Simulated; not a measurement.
# V2O5: field gradients as cell or settings change, part 2 of 4

More tests of how the quadrupolar parameters of V2O5 respond to changes of cell, atoms or settings. The cell is a COD entry. Its positions were relaxed in an earlier run. Planned: z stretched by -2 %, ions relaxed; z stretched by -1 %, ions relaxed; z stretched by +1 %, ions relaxed; z stretched by +2 %, ions relaxed.

DFT, PBE, plane-wave PAW, default files, scalar-relativistic, frozen cores. Earlier steps stand in the parts before.

## Step 3: Z stretched by -1 %, ions relaxed

Input file input.yaml:

```yaml
crystal:
  lattice:
    - [11.48, 0.0, 0.0]
    - [0.0, 4.36, 0.0]
    - [0.0, 0.0, 3.51945]
  atoms:
    - { symbol: V, position: [0.1485837197, 0.1147106253, -0.0185843349] }
    - { symbol: V, position: [0.3514162803, 0.8852893747, 0.4814156651] }
    - { symbol: V, position: [0.8514162803, 0.1147106253, -0.0185843349] }
    - { symbol: V, position: [0.6485837197, 0.8852893747, 0.4814156651] }
    - { symbol: O, position: [0.0, 0.0019412559, -0.0185403674] }
    - { symbol: O, position: [0.5, 0.9980587441, 0.4814596326] }
    - { symbol: O, position: [0.1449713853, 0.4780156668, 0.9814158913] }
    - { symbol: O, position: [0.3550286147, 0.5219843332, 0.4814158913] }
    - { symbol: O, position: [0.8550286147, 0.4780156668, 0.9814158913] }
    - { symbol: O, position: [0.6449713853, 0.5219843332, 0.4814158913] }
    - { symbol: O, position: [0.1807924239, 0.0060177715, 0.4814386273] }
    - { symbol: O, position: [0.3192075761, 0.9939822285, 0.9814386273] }
    - { symbol: O, position: [0.8192075761, 0.0060177715, 0.4814386273] }
    - { symbol: O, position: [0.6807924239, 0.9939822285, 0.9814386273] }
kpoints:
  mp_grid: { grid: [2, 6, 7] }
scf:
  occupations: { method: fermi_dirac, width: 0.02 }
hamiltonian:
  xc: pbe
  pseudopotentials: { kind: paw, frozen_core: stored }
output:
  forces: true
  stress: true
  populations: true
  efg: { quadrupole_moments_barn: { V: -0.052, O: -0.02558 } }
relax:
  f_tol: 0.02
  max_steps: 60
```

The run is started by

```console
dft run input.yaml --threads 4 --pin off --max-ram 8192MiB --backend cpu --events-out ev --progress --plain --runs-dir out
```

The log of the run:

```text
Warning: output.stress: scf.convergence.dr2_threshold = 1e-7 eV (the SCF's general default) is looser than the 1.4e-9 eV advised for a printed stress (1e-10 eV for each atom of the cell: 14). What an SCF threshold leaves in a stress goes as its square root, and in the free energy as the threshold itself, and one threshold admits the most on a small cell: of the crystals measured, under no hybrid functional and no lock of the moments, on runs that ended without the residual-converged pass, on stresses that held no estimate of that error, the worst erred by over 100 MPa in a component at 1e-7 eV an atom and by under 5 at 1e-10. Every solve of this run answers to scf.convergence.dr2_threshold, and the tensor of one is reported: a single SCF on the reported geometry and on this run's grids (its basis.xc_grid and basis.ecutrho_ratio typed), with scf.convergence.dr2_threshold at 1.4e-9 eV or tighter, prints it and tightens no other solve. Else set scf.convergence.dr2_threshold to 1.4e-9 eV or tighter. The threshold is an SCF's pass mark: one that does not reach it within its budget of iterations ends unconverged, or closes short of it on a stop that the run arms, and scf.convergence.dr2_threshold's page says what that costs each kind of run
Warning: RAYON_NUM_THREADS=4 ignored (pool sized by the plan → 4); use --threads N
Engine: dft, x86_64-unknown-linux-gnu
Pseudopotentials: kind: paw
Pseudopotential: V, paw, valence charge 13, recommended cutoff 420 eV (normal), V.paw
Pseudopotential: O, paw, valence charge 6, recommended cutoff 420 eV (normal), O.paw
Functional definition: PBE
  parameter kappa = 0.804
  parameter beta = 0.06672455060314922
  exchange = pbe_x(kappa = kappa, mu = beta*pi^2/3)
  correlation = pbe_c(beta = beta)
Crystal: 14 atoms, lattice volume = 176.158 Å³
Basis set: ecut = 420 eV, 3443 PW (Γ), exchange–correlation on 160×60×48 points (8 copies of the dense FFT grid, shifted against one another)
Bands: 70, of which v1, the nominal top of the filled ones, is band 56 counted from 1 (55 counted from 0)
Symmetry: 4 space group operations
Space group: Pmn21 (ITA 31), of the structure as read, at distance tolerance 5.6e-5 Å
k-points: 32 of 84 (time reversal used)
Non-local potential: V, projectors of the file, l = 0: 3, l = 1: 2, l = 2: 3, l = 3: 1
Non-local potential: O, projectors of the file, l = 0: 2, l = 1: 2, l = 2: 1
PAW form: soft (Blöchl's): semilocal exchange-correlation on the pseudo side does not see the compensation charge
PAW one-centre angular grid: V, 590 points (default); XC on 64 Gauss nodes
PAW one-centre angular grid: O, 110 points (default); XC on 64 Gauss nodes
Initial density: superposition of atomic densities (neutral atoms: chi_scale 0, normalization atom), corrected by the library's trained network
Initial wavefunctions: pseudopotential atomic-orbital guess
Functional: x = pbe(κ = 0.804, μ = 0.2195149727645171), c = pbe(β = 0.06672455060314922)
SCF iter   1: F=—  HF=-17331.233375 eV  |F-HF|=—  |Δ(HF+E_count)|=         —  Δρ=7.88e-3  dr2=1.32e-1  ethr=1.77e-3  ⟨swp⟩=5.2  Hψ=7688  notcnv=0  defer=98
preconditioner: auto → Resta (q_TF=auto, 2.530 Å⁻¹)  ε∞=7.7  [insulator: Δε(μ)=1.912 eV  Ē_g=9.682 eV  σ=0.020 eV  W_gap=1.00  n_scr=48 (ndim 8)  ℏωp=25.0 eV  f_vac=0.160  D(μ)=0.00/eV (n_scr^D=0)  ε∞_Penn≈7.7]
SCF iter   2: F=—  HF=-17331.233434 eV  |F-HF|=—  |Δ(HF+E_count)|=   5.91e-5  Δρ=8.68e-3  dr2=1.13e-1  ethr=1.18e-4  ⟨swp⟩=2.0  Hψ=3566  notcnv=0  defer=244
SCF iter   3: F=—  HF=-17331.221629 eV  |F-HF|=—  |Δ(HF+E_count)|=   1.18e-2  Δρ=2.73e-3  dr2=1.21e-2  ethr=1.00e-4  ⟨swp⟩=2.0  Hψ=3138  notcnv=0  defer=244
SCF iter   4: F=—  HF=-17331.221627 eV  |F-HF|=—  |Δ(HF+E_count)|=   1.86e-6  Δρ=1.16e-3  dr2=2.96e-3  ethr=1.08e-5  ⟨swp⟩=2.0  Hψ=3160  notcnv=0  defer=244
SCF iter   5: F=—  HF=-17331.221574 eV  |F-HF|=—  |Δ(HF+E_count)|=   5.25e-5  Δρ=3.50e-4  dr2=2.70e-4  ethr=2.65e-6  ⟨swp⟩=2.0  Hψ=2977  notcnv=0  defer=244
SCF iter   6: F=—  HF=-17331.221651 eV  |F-HF|=—  |Δ(HF+E_count)|=   7.69e-5  Δρ=2.07e-4  dr2=9.51e-5  ethr=2.41e-7  ⟨swp⟩=2.0  Hψ=3184  notcnv=0  defer=244
SCF iter   7: F=—  HF=-17331.221649 eV  |F-HF|=—  |Δ(HF+E_count)|=   1.81e-6  Δρ=7.69e-5  dr2=1.22e-5  ethr=8.49e-8  ⟨swp⟩=2.0  Hψ=3156  notcnv=0  defer=244
SCF iter   8: F=-17331.221654 eV  HF=-17331.221653 eV  |F-HF|=1.04e-6  |Δ(HF+E_count)|=   3.88e-6  Δρ=2.77e-5  dr2=1.54e-6  ethr=8.93e-9  ⟨swp⟩=4.0  Hψ=6670  notcnv=0
SCF 1 converged in 8 iterations: F = -17331.221654 eV  dr2 = 1.54e-6
relax step   1: F+E_penalty+E_count = -17331.22165433 eV  Δ(F+E_penalty+E_count) = +0.000e0 eV  max|allowed force component| = 2.257e-1 eV/Å  Δτ_max = 0.0000 Å  (8 SCF iters, dr2 threshold 1.00e-5 eV, accepted)
Initial density: handed on by an earlier stage of this run
Initial wavefunctions: those handed on with the density
iter 1 solved again at ethr=3.28e-6 eV; its pass at ethr=3.10e-3 eV (dr2=3.68e-3 eV) is discarded
SCF iter   1: F=—  HF=-17331.226980 eV  |F-HF|=—  |Δ(HF+E_count)|=         —  Δρ=1.55e-3  dr2=3.63e-3  ethr=3.28e-6  ⟨swp⟩=1.0  Hψ=5442  notcnv=0  defer=242
preconditioner: auto → Resta (q_TF=auto, 2.530 Å⁻¹)  ε∞=7.7  [insulator: Δε(μ)=1.848 eV  Ē_g=9.645 eV  σ=0.020 eV  W_gap=1.00  n_scr=48 (ndim 8)  ℏωp=25.0 eV  f_vac=0.158  D(μ)=0.00/eV (n_scr^D=0)  ε∞_Penn≈7.7]
SCF iter   2: F=—  HF=-17331.226718 eV  |F-HF|=—  |Δ(HF+E_count)|=   2.62e-4  Δρ=1.17e-3  dr2=1.97e-3  ethr=3.24e-6  ⟨swp⟩=2.0  Hψ=3228  notcnv=0  defer=242
SCF iter   3: F=—  HF=-17331.226541 eV  |F-HF|=—  |Δ(HF+E_count)|=   1.77e-4  Δρ=4.96e-4  dr2=2.98e-4  ethr=1.76e-6  ⟨swp⟩=2.0  Hψ=2833  notcnv=0  defer=242
SCF iter   4: F=—  HF=-17331.226519 eV  |F-HF|=—  |Δ(HF+E_count)|=   2.12e-5  Δρ=2.47e-4  dr2=4.84e-5  ethr=2.66e-7  ⟨swp⟩=2.0  Hψ=2652  notcnv=0  defer=242
SCF iter   5: F=-17331.226519 eV  HF=-17331.226519 eV  |F-HF|=4.86e-7  |Δ(HF+E_count)|=   5.73e-7  Δρ=4.64e-5  dr2=3.09e-6  ethr=2.84e-9  ⟨swp⟩=2.9  Hψ=7849  notcnv=0
SCF 2 converged in 5 iterations: F = -17331.226519 eV  dr2 = 3.09e-6
relax step   2: F+E_penalty+E_count = -17331.22651929 eV  Δ(F+E_penalty+E_count) = -4.865e-3 eV  max|allowed force component| = 1.060e-1 eV/Å  Δτ_max = 0.0058 Å  (5 SCF iters, dr2 threshold 3.18e-6 eV, accepted)
SCF iter   1: F=—  HF=-17331.228979 eV  |F-HF|=—  |Δ(HF+E_count)|=         —  Δρ=1.56e-3  dr2=3.49e-3  ethr=3.71e-5  ⟨swp⟩=2.0  Hψ=4272  notcnv=0  defer=250
preconditioner: auto → Resta (q_TF=auto, 2.530 Å⁻¹)  ε∞=7.7  [insulator: Δε(μ)=1.848 eV  Ē_g=9.640 eV  σ=0.020 eV  W_gap=1.00  n_scr=48 (ndim 8)  ℏωp=25.0 eV  f_vac=0.157  D(μ)=0.00/eV (n_scr^D=0)  ε∞_Penn≈7.7]
SCF iter   2: F=—  HF=-17331.228664 eV  |F-HF|=—  |Δ(HF+E_count)|=   3.15e-4  Δρ=1.06e-3  dr2=1.54e-3  ethr=3.12e-6  ⟨swp⟩=2.2  Hψ=3501  notcnv=0  defer=250
SCF iter   3: F=—  HF=-17331.228503 eV  |F-HF|=—  |Δ(HF+E_count)|=   1.61e-4  Δρ=5.00e-4  dr2=3.19e-4  ethr=1.38e-6  ⟨swp⟩=2.0  Hψ=2823  notcnv=0  defer=250
SCF iter   4: F=—  HF=-17331.228432 eV  |F-HF|=—  |Δ(HF+E_count)|=   7.13e-5  Δρ=2.58e-4  dr2=5.72e-5  ethr=2.85e-7  ⟨swp⟩=2.0  Hψ=2744  notcnv=0  defer=250
SCF iter   5: F=—  HF=-17331.228431 eV  |F-HF|=—  |Δ(HF+E_count)|=   1.33e-6  Δρ=5.65e-5  dr2=4.38e-6  ethr=5.11e-8  ⟨swp⟩=2.2  Hψ=2972  notcnv=0  defer=250
SCF iter   6: F=—  HF=-17331.228432 eV  |F-HF|=—  |Δ(HF+E_count)|=   1.09e-6  Δρ=2.87e-5  dr2=1.79e-6  ethr=3.91e-9  ⟨swp⟩=2.0  Hψ=3147  notcnv=0  defer=250
SCF iter   7: F=-17331.228432 eV  HF=-17331.228432 eV  |F-HF|=1.04e-7  |Δ(HF+E_count)|=   1.03e-7  Δρ=8.16e-6  dr2=1.29e-7  ethr=6.27e-10  ⟨swp⟩=2.8  Hψ=7184  notcnv=0
SCF 3 converged in 7 iterations: F = -17331.228432 eV  dr2 = 1.29e-7
relax step   3: F+E_penalty+E_count = -17331.22843207 eV  Δ(F+E_penalty+E_count) = -1.913e-3 eV  max|allowed force component| = 1.051e-2 eV/Å  Δτ_max = 0.0057 Å  (7 SCF iters, dr2 threshold 7.02e-7 eV, accepted)
iter 1 solved again at ethr=1.37e-10 eV; its pass at ethr=3.10e-3 eV (dr2=1.54e-7 eV) is discarded
SCF iter   1: F=—  HF=-17331.228485 eV  |F-HF|=—  |Δ(HF+E_count)|=         —  Δρ=1.12e-5  dr2=1.55e-7  ethr=1.37e-10  ⟨swp⟩=2.3  Hψ=6279  notcnv=0  defer=250
preconditioner: auto → Resta (q_TF=auto, 2.530 Å⁻¹)  ε∞=7.7  [insulator: Δε(μ)=1.849 eV  Ē_g=9.640 eV  σ=0.020 eV  W_gap=1.00  n_scr=48 (ndim 8)  ℏωp=25.0 eV  f_vac=0.157  D(μ)=0.00/eV (n_scr^D=0)  ε∞_Penn≈7.7]
SCF iter   2: F=—  HF=-17331.228432 eV  |F-HF|=—  |Δ(HF+E_count)|=   5.28e-5  Δρ=7.90e-6  dr2=1.21e-7  ethr=1.37e-10  ⟨swp⟩=3.2  Hψ=4358  notcnv=0  defer=250
SCF iter   3: F=—  HF=-17331.228432 eV  |F-HF|=—  |Δ(HF+E_count)|=   4.85e-8  Δρ=9.36e-6  dr2=1.66e-7  ethr=8.93e-11  ⟨swp⟩=4.0  Hψ=6591  notcnv=0
SCF iter   4: F=-17331.228432 eV  HF=-17331.228432 eV  |F-HF|=4.03e-9  |Δ(HF+E_count)|=   9.84e-9  Δρ=2.06e-6  dr2=1.30e-8  ethr=8.93e-11  ⟨swp⟩=2.0  Hψ=6561  notcnv=0
SCF 4 converged in 4 iterations: F = -17331.228432 eV  dr2 = 1.30e-8
relax step   4: F+E_penalty+E_count = -17331.22843209 eV  Δ(F+E_penalty+E_count) = -2.126e-8 eV  max|allowed force component| = 1.048e-2 eV/Å  Δτ_max = 0.0000 Å  (4 SCF iters, accepted)
NSCF: frozen V_eff on 32 k-points
the band table was solved once a step of the walk had ended and its energy, with any forces and stress, was formed, with the checks that follow a solve (9575 applications of the Hamiltonian). They found nothing against the state; the energy, forces and stress were not computed again (output.eigenvalues in the input reference)
SCF converged after 4 iterations
Free energy (F): -17331.228432 eV
Harris-Foulkes:  -17331.228432 eV  (|F-HF|=4.03e-9)
Internal energy: -17331.228432 eV  (E = F + TS)
E sigma→0 (E₀):  -17331.228432 eV
Fermi energy:    5.333620 eV
--- Per-component energies (eV) ---
  E_band       = -1394.109016
  E_kinetic    = 3089.689739
  E_local      = -11077.985325  (includes V_loc(G=0)·N_el)
  E_nonlocal   = 275.184916
  E_hartree    = 4520.816208
  E_xc         = -1255.630515
  E_vxc        = -1596.999851  (∫ρ·V_xc dr)
  E_paw        = -6017.182422  (= ΣΔE_a)
  E_vpaw       = -1125.656903  (= ΣTr[D̂ρ^β])
  E_aug_tail   = 0.025055  (compensation charges beyond the density's cutoff)
  E_ewald      = -6866.146088
  E_smearing   = -0.000000  (= −TS)
  E_closure    = -0.000000  (closes the sum)
  Σ components = -17331.228432   (vs F -17331.228432, Δ=0.00e0)
--- Forces (eV/Å), atoms counted from 1 ---
  atom   1  V      0.00912804    -0.00859093     0.00038092
  atom   2  V     -0.00912804     0.00859093     0.00038092
  atom   3  V     -0.00912804    -0.00859093     0.00038092
  atom   4  V      0.00912804     0.00859093     0.00038092
  atom   5  O      0.00000000     0.00391895    -0.00017338
  atom   6  O      0.00000000    -0.00391895    -0.00017338
  atom   7  O      0.00039390     0.00585972    -0.00003564
  atom   8  O     -0.00039390    -0.00585972    -0.00003564
  atom   9  O     -0.00039390     0.00585972    -0.00003564
  atom  10  O      0.00039390    -0.00585972    -0.00003564
  atom  11  O     -0.00644003    -0.01048417    -0.00025751
  atom  12  O      0.00644003     0.01048417    -0.00025751
  atom  13  O      0.00644003    -0.01048417    -0.00025751
  atom  14  O     -0.00644003     0.01048417    -0.00025751
  max |Σ_I F_I| component: 4.30e-6 eV/Å
--- Stress (GPa, compression-positive) ---
        5.326683       0.000000       0.000000
        0.000000       3.285227       0.000000
        0.000000       0.000000       5.547486
  P = ⅓ Tr σ = 4.7198 GPa (47.198 kbar)
--- PAW observables at the nuclei: V_zz in 10²¹ V/m², potentials from the cell's mean, atoms counted from 1 ---
  atom   1  V  V_zz =    +1.032778   η = 0.2860   by run symmetry: allowed   C_q = -1.2986 MHz
            electrostatic potential = -2685.474295 V   contact ρ = none
  atom   2  V  V_zz =    +1.032778   η = 0.2860   by run symmetry: allowed   C_q = -1.2986 MHz
            electrostatic potential = -2685.474295 V   contact ρ = none
  atom   3  V  V_zz =    +1.032778   η = 0.2860   by run symmetry: allowed   C_q = -1.2986 MHz
            electrostatic potential = -2685.474295 V   contact ρ = none
  atom   4  V  V_zz =    +1.032778   η = 0.2860   by run symmetry: allowed   C_q = -1.2986 MHz
            electrostatic potential = -2685.474295 V   contact ρ = none
  atom   5  O  V_zz =    -5.928656   η = 0.0362   by run symmetry: allowed   C_q = +3.6670 MHz
            electrostatic potential = -620.312554 V   contact ρ = none
  atom   6  O  V_zz =    -5.928656   η = 0.0362   by run symmetry: allowed   C_q = +3.6670 MHz
            electrostatic potential = -620.312554 V   contact ρ = none
  atom   7  O  V_zz =    -1.161321   η = 0.5208   by run symmetry: allowed   C_q = +0.7183 MHz
            electrostatic potential = -620.328146 V   contact ρ = none
  atom   8  O  V_zz =    -1.161321   η = 0.5208   by run symmetry: allowed   C_q = +0.7183 MHz
            electrostatic potential = -620.328146 V   contact ρ = none
  atom   9  O  V_zz =    -1.161321   η = 0.5208   by run symmetry: allowed   C_q = +0.7183 MHz
            electrostatic potential = -620.328146 V   contact ρ = none
  atom  10  O  V_zz =    -1.161321   η = 0.5208   by run symmetry: allowed   C_q = +0.7183 MHz
            electrostatic potential = -620.328146 V   contact ρ = none
  atom  11  O  V_zz =    -4.946149   η = 0.7248   by run symmetry: allowed   C_q = +3.0593 MHz
            electrostatic potential = -620.232835 V   contact ρ = none
  atom  12  O  V_zz =    -4.946149   η = 0.7248   by run symmetry: allowed   C_q = +3.0593 MHz
            electrostatic potential = -620.232835 V   contact ρ = none
  atom  13  O  V_zz =    -4.946149   η = 0.7248   by run symmetry: allowed   C_q = +3.0593 MHz
            electrostatic potential = -620.232835 V   contact ρ = none
  atom  14  O  V_zz =    -4.946149   η = 0.7248   by run symmetry: allowed   C_q = +3.0593 MHz
            electrostatic potential = -620.232835 V   contact ρ = none
--- Band table (eV; the first three rows and the last of 32) ---
  k-point 0: bands = ["-59.5114", "-59.5093", "-59.4990", "-59.4969", "-33.5339", "-33.5310", "-33.5241", "-33.5176", "-33.4595", "-33.4022", "-33.3710", "-33.3441", "-33.3413", "-33.3165", "-33.3057", "-33.3028", "-13.2839", "-13.1524", "-12.1672", "-12.0565", "-11.9526", "-11.8803", "-11.4553", "-11.4487", "-11.2979", "-11.2719", "-0.0636", "-0.0505", "-0.0174", "0.0732", "0.2988", "0.7342", "1.3792", "1.4963", "1.6533", "1.7929", "1.9698", "2.0172", "2.2802", "2.3637", "2.4333", "2.4569", "2.4709", "2.5479", "2.5663", "2.7123", "2.7558", "2.8075", "2.9668", "3.3441", "3.4399", "3.4513", "3.4815", "3.6404", "3.6942", "3.8361", "6.2457", "6.4015", "7.7062", "7.7930", "7.8076", "7.9689", "8.2172", "8.4518", "8.6800", "9.0883", "9.0998", "9.2535", "9.3282", "9.4878"]
  k-point 1: bands = ["-59.5103", "-59.5083", "-59.4991", "-59.4971", "-33.5324", "-33.5298", "-33.5232", "-33.5171", "-33.4585", "-33.4031", "-33.3860", "-33.3606", "-33.3446", "-33.3168", "-33.3124", "-33.3119", "-13.1554", "-13.0207", "-12.1082", "-11.9985", "-11.9475", "-11.8676", "-11.4405", "-11.4333", "-11.3106", "-11.2782", "-0.3120", "-0.3049", "0.0555", "0.1335", "0.3692", "0.7989", "1.5022", "1.5081", "1.5624", "1.6282", "1.6934", "1.7209", "2.2398", "2.3688", "2.4096", "2.4878", "2.5004", "2.5545", "2.6083", "2.6126", "2.6520", "2.9301", "2.9413", "3.2686", "3.2717", "3.5336", "3.5593", "3.8063", "3.8299", "3.8611", "6.3810", "6.5642", "7.7514", "7.7666", "7.7872", "8.1002", "8.1147", "8.4269", "8.4635", "8.5066", "8.5391", "8.7493", "9.3005", "9.3784"]
  k-point 2: bands = ["-59.5075", "-59.5055", "-59.4998", "-59.4977", "-33.5288", "-33.5264", "-33.5214", "-33.5162", "-33.4569", "-33.4178", "-33.4096", "-33.3945", "-33.3488", "-33.3397", "-33.3264", "-33.3137", "-12.8234", "-12.6783", "-12.0354", "-11.9104", "-11.9032", "-11.8390", "-11.4072", "-11.3962", "-11.3469", "-11.2996", "-0.5801", "-0.5242", "0.2142", "0.2355", "0.4066", "0.8959", "0.9349", "1.1263", "1.3135", "1.6161", "1.6253", "1.6404", "2.1053", "2.3392", "2.3398", "2.3576", "2.4304", "2.4529", "2.5091", "2.6441", "2.7480", "2.7992", "2.8650", "3.0460", "3.3031", "3.5719", "3.6288", "3.6848", "3.9503", "4.0567", "6.5969", "6.8455", "7.5926", "7.6160", "7.7018", "8.0064", "8.0200", "8.1281", "8.3188", "8.3663", "8.4878", "8.5704", "9.0480", "9.3129"]
  k-point 31: bands = ["-59.5035", "-59.5035", "-59.5001", "-59.5001", "-33.5277", "-33.5277", "-33.5236", "-33.5236", "-33.4490", "-33.4490", "-33.4209", "-33.4209", "-33.3524", "-33.3524", "-33.3257", "-33.3257", "-12.2938", "-12.2938", "-12.0014", "-12.0014", "-11.7933", "-11.7933", "-11.3101", "-11.3101", "-11.2424", "-11.2424", "-0.4182", "-0.4182", "0.0052", "0.0052", "0.2311", "0.2311", "0.5241", "0.5241", "0.7672", "0.7672", "1.1319", "1.1319", "1.2629", "1.2629", "1.4735", "1.4735", "1.9122", "1.9122", "2.2907", "2.2907", "2.7869", "2.7869", "3.6709", "3.6709", "3.9841", "3.9841", "4.3403", "4.3403", "4.3840", "4.3840", "6.8814", "6.8814", "7.5561", "7.5561", "8.1212", "8.1212", "8.2507", "8.2507", "8.4706", "8.4706", "8.6440", "8.6440", "9.6887", "9.6887"]
--- Relaxed structure (4 steps of the walk, 4 accepted, 0 SCFs on fresh bases) ---
  F+E_penalty+E_count = -17331.22843209 eV   max|allowed force component| = 1.048e-2 eV/Å
  atoms:
    - { symbol: V, position: [0.14812157576169926, 0.1170333285796157, -0.018579879980446155] }
    - { symbol: V, position: [0.3518784242383008, 0.8829666714203843, 0.48142012001955387] }
    - { symbol: V, position: [0.851878424238301, 0.1170333285796157, -0.018579879980446155] }
    - { symbol: V, position: [0.6481215757616994, 0.8829666714203843, 0.48142012001955387] }
    - { symbol: O, position: [6.071316296894935e-21, 0.0033146921173741344, -0.018550304561900138] }
    - { symbol: O, position: [0.5, 0.9966853078826259, 0.4814496954380999] }
    - { symbol: O, position: [0.14456274006791384, 0.48033483278505706, 0.9814238594969946] }
    - { symbol: O, position: [0.3554372599320862, 0.519665167214943, 0.4814238594969947] }
    - { symbol: O, position: [0.8554372599320863, 0.48033483278505706, 0.9814238594969946] }
    - { symbol: O, position: [0.6445627400679139, 0.519665167214943, 0.4814238594969947] }
    - { symbol: O, position: [0.18074487669739886, 0.004426996038364414, 0.4814311727644015] }
    - { symbol: O, position: [0.3192551233026012, 0.9955730039616356, 0.9814311727644015] }
    - { symbol: O, position: [0.8192551233026012, 0.004426996038364414, 0.4814311727644015] }
    - { symbol: O, position: [0.680744876697399, 0.9955730039616356, 0.9814311727644015] }
--- Löwdin populations: 14 sites ---
  site symbol       q [e]
     0      V     11.6044
     1      V     11.6044
     2      V     11.6044
     3      V     11.6044
     4      O      6.5417
     5      O      6.5417
     6      O      6.3712
     7      O      6.3712
     8      O      6.3712
     9      O      6.3712
    10      O      6.6588
    11      O      6.6588
    12      O      6.6588
    13      O      6.6588
  spilling = 0.003383 (of n_electrons = 112.000000)
```

Wall time 10 s (4 threads of AMD EPYC 9R45 (Zen 5), shared host); peak memory 0.85 GiB.

Step by step:

```
step  energy change (eV)  largest force component (eV/Å)
   1              0.0000                           0.226
   2             -0.0049                           0.106
   3             -0.0068                           0.011
   4             -0.0068                           0.010
```

Largest displacement: 0.011 Å (atom 3 and its like, V); mean 0.009 Å.

At the end: gap on the mesh 1.85 eV, largest force 0.013 eV/Å, pressure 4.7 GPa.

Against step 2 (V_zz in 10²¹ V/m²):

```
site          atoms  V_zz, step 2  V_zz, step 3  η, step 2  η, step 3
   V     1, 2, 3, …          1.41          1.03       0.04       0.29
  O5           5, 6         -5.82         -5.93       0.04       0.04
  O7     7, 8, 9, …         -1.17         -1.16       0.32       0.52
 O11  11, 12, 13, …         -4.72         -4.95       0.74       0.72
```

The sizes of the gradients above 0.15 moved by 3 % in the median, 27 % at the site that moves most (small gradients counted from 0.15; V, 1.41 to 1.03). With rigid cores the core electrons don't respond to the crystal's field.

[end of part 2 of 4]
